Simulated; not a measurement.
## Molecular dynamics of Al8H23, charge -1

The input (input.yaml):

```yaml
accuracy: low
crystal:
  lattice:
    - [-4.538286, -2.620181, 4.013258]
    - [4.538286, -2.620181, 4.013258]
    - [0.0, 5.240361, 4.013258]
  atoms:
    - { symbol: Al, position: [0.00397156, 0.03843827, 0.00773048] }
    - { symbol: Al, position: [0.50889015, 0.4899302, 0.49770933] }
    - { symbol: H, position: [0.44907503, 0.5847485, 0.73960046] }
    - { symbol: H, position: [0.76569201, 0.55015803, 0.59290415] }
    - { symbol: H, position: [0.55063355, 0.74897834, 0.39169589] }
    - { symbol: H, position: [0.58544232, 0.45546991, 0.24961563] }
    - { symbol: H, position: [0.27562546, 0.51451904, 0.4255153] }
    - { symbol: H, position: [0.4802723, 0.24324311, 0.56811309] }
    - { symbol: Al, position: [0.50426587, 0.52090552, 0.00136504] }
    - { symbol: Al, position: [0.03958629, 0.02007273, 0.48845209] }
    - { symbol: H, position: [0.95185004, 0.0458578, 0.76675164] }
    - { symbol: H, position: [0.28314549, 0.92199578, 0.55259653] }
    - { symbol: H, position: [0.07707045, 0.27197814, 0.44529415] }
    - { symbol: H, position: [0.08380721, 0.96855444, 0.21936644] }
    - { symbol: H, position: [0.77834374, 0.07658745, 0.43353066] }
    - { symbol: Al, position: [0.53882187, -0.00225099, 0.47701844] }
    - { symbol: Al, position: [0.01337072, 0.5326119, 0.04379849] }
    - { symbol: H, position: [0.94541314, 0.51991473, 0.29359856] }
    - { symbol: H, position: [0.27065319, 0.40323018, 0.0655963] }
    - { symbol: H, position: [0.09079012, 0.7714421, 0.95522778] }
    - { symbol: H, position: [0.0613533, 0.47499452, 0.76328413] }
    - { symbol: H, position: [0.77706798, 0.5548626, 0.98785067] }
    - { symbol: H, position: [0.9936982, 0.26855281, 0.06775159] }
    - { symbol: Al, position: [0.02407746, 0.61125413, 0.52340928] }
    - { symbol: Al, position: [0.52607674, 0.00216827, -0.03190819] }
    - { symbol: H, position: [0.46962904, 0.06988901, 0.23085749] }
    - { symbol: H, position: [0.76689075, 0.9627214, 0.06779159] }
    - { symbol: H, position: [0.56066609, 0.27074192, 0.94988475] }
    - { symbol: H, position: [0.60436261, 0.95209812, 0.7372468] }
    - { symbol: H, position: [0.27218266, 0.05617617, 0.9087214] }
    - { symbol: H, position: [0.4778937, 0.76491722, 0.06565182] }
total_charge: -1
basis:
  ecutwfc: 420.0
kpoints:
  mp_grid: { grid: [2, 2, 2] }
hamiltonian:
  xc: pbesol
scf:
  occupations: { method: fermi_dirac, width: 0.05 }
  lower_state_search: "off"
md:
  timestep: 0.5
  n_steps: 200
  ensemble: nvt_langevin
  temperature: 650.0
  initial_velocities: maxwell_boltzmann
  seed: 71592
  friction: 0.005
```

Launched with:

```bash
$ dft run input.yaml --threads 1 --pin off --max-ram 3072MiB --backend cpu --events-out ev --progress --plain --runs-dir out
```

It goes on from the last frame of an earlier run, with new velocities.

Output, in part (step lines):

```
md step     0: t =     0.00 fs  T =   629.0 K  F+E_penalty+E_count = -4550.11695711 eV  E_kin = 2.520570 eV  (7 SCF iters)
md step     1: t =     0.50 fs  T =   651.1 K  F+E_penalty+E_count = -4550.16206992 eV  E_kin = 2.609089 eV  (6 SCF iters)
md step     2: t =     1.00 fs  T =   665.5 K  F+E_penalty+E_count = -4550.19411978 eV  E_kin = 2.666700 eV  (6 SCF iters)
md step     3: t =     1.50 fs  T =   685.9 K  F+E_penalty+E_count = -4550.20850795 eV  E_kin = 2.748307 eV  (6 SCF iters)
md step     4: t =     2.00 fs  T =   676.3 K  F+E_penalty+E_count = -4550.20383198 eV  E_kin = 2.709818 eV  (6 SCF iters)
md step     5: t =     2.50 fs  T =   656.5 K  F+E_penalty+E_count = -4550.18423371 eV  E_kin = 2.630536 eV  (4 SCF iters)
md step     6: t =     3.00 fs  T =   658.0 K  F+E_penalty+E_count = -4550.15376119 eV  E_kin = 2.636748 eV  (4 SCF iters)
md step     7: t =     3.50 fs  T =   645.0 K  F+E_penalty+E_count = -4550.11553562 eV  E_kin = 2.584610 eV  (4 SCF iters)
[... lines left out ...]
```

The steps, from the saved trajectory:

| time (fs) | T (K) | potential energy less start (eV) |
| --- | --- | --- |
| 0.0 | 629 | 0.000 |
| 3.0 | 658 | -0.037 |
| 6.0 | 572 | 0.253 |
| 9.0 | 542 | 0.425 |
| 12.0 | 550 | 0.463 |
| 15.0 | 506 | 0.540 |
| 18.0 | 464 | 0.734 |
| 21.0 | 563 | 0.286 |
| 24.0 | 671 | 0.067 |
| 27.0 | 571 | 0.515 |
| 30.0 | 632 | 0.321 |
| 33.0 | 633 | 0.363 |
| 36.0 | 414 | 1.189 |
| 39.0 | 492 | 0.950 |
| 42.0 | 622 | 0.490 |
| 45.0 | 705 | 0.304 |
| 48.0 | 702 | 0.369 |
| 51.0 | 617 | 0.627 |
| 54.0 | 620 | 0.630 |
| 57.0 | 610 | 0.642 |
| 60.0 | 591 | 0.827 |
| 63.0 | 553 | 0.910 |
| 66.0 | 618 | 0.645 |
| 69.0 | 705 | 0.469 |
| 72.0 | 578 | 0.744 |
| 75.0 | 577 | 0.776 |
| 78.0 | 630 | 0.533 |
| 81.0 | 584 | 0.772 |
| 84.0 | 528 | 0.975 |
| 87.0 | 574 | 0.739 |
| 90.0 | 551 | 0.846 |
| 93.0 | 500 | 1.056 |
| 96.0 | 617 | 0.736 |
| 99.0 | 666 | 0.599 |

All steps were run. A run of 0.1 ps of so small a system gives no equilibrium averages. Limits of this set-up: coarse k mesh, low accuracy level, charged cell in a uniform background, uncorrected.

Mean squared displacements from the first frame to the last, about the centre of mass: Al 0.17 Å², H 0.20 Å².

Last frame:

```xyz
31
Lattice="-4.5383 -2.6202 4.0133 4.5383 -2.6202 4.0133 0.0000 5.2404 4.0133" Properties=species:S:1:pos:R:3
Al -0.209 -0.050 0.201
Al 0.164 -0.205 5.982
H 0.448 1.152 7.104
H -1.131 -0.404 7.069
H 1.005 -1.288 7.242
H -0.286 -1.457 4.967
H 1.717 0.214 5.340
H -0.670 1.015 5.365
Al 0.053 -2.860 4.222
Al -0.030 2.583 1.991
H -4.075 1.411 6.958
H 3.536 -0.295 7.413
H 1.143 1.774 3.010
H 4.129 -1.558 5.462
H -3.103 -0.065 4.987
Al -2.231 1.226 4.227
Al 2.152 -1.802 2.062
H -1.858 -3.116 7.171
H 0.630 -1.824 2.867
H 2.904 2.791 7.301
H 1.771 2.126 5.234
H -0.995 1.595 9.247
H -3.480 -3.418 4.960
Al 2.614 0.991 4.085
Al -2.291 -1.419 2.318
H -1.376 -0.135 3.072
H 0.765 -4.357 7.285
H -1.444 2.711 7.414
H 1.386 -0.111 9.333
H -1.121 3.898 5.094
H 1.417 -2.838 5.271
```

Run time: 11 min on 1 CPU thread of a shared host.
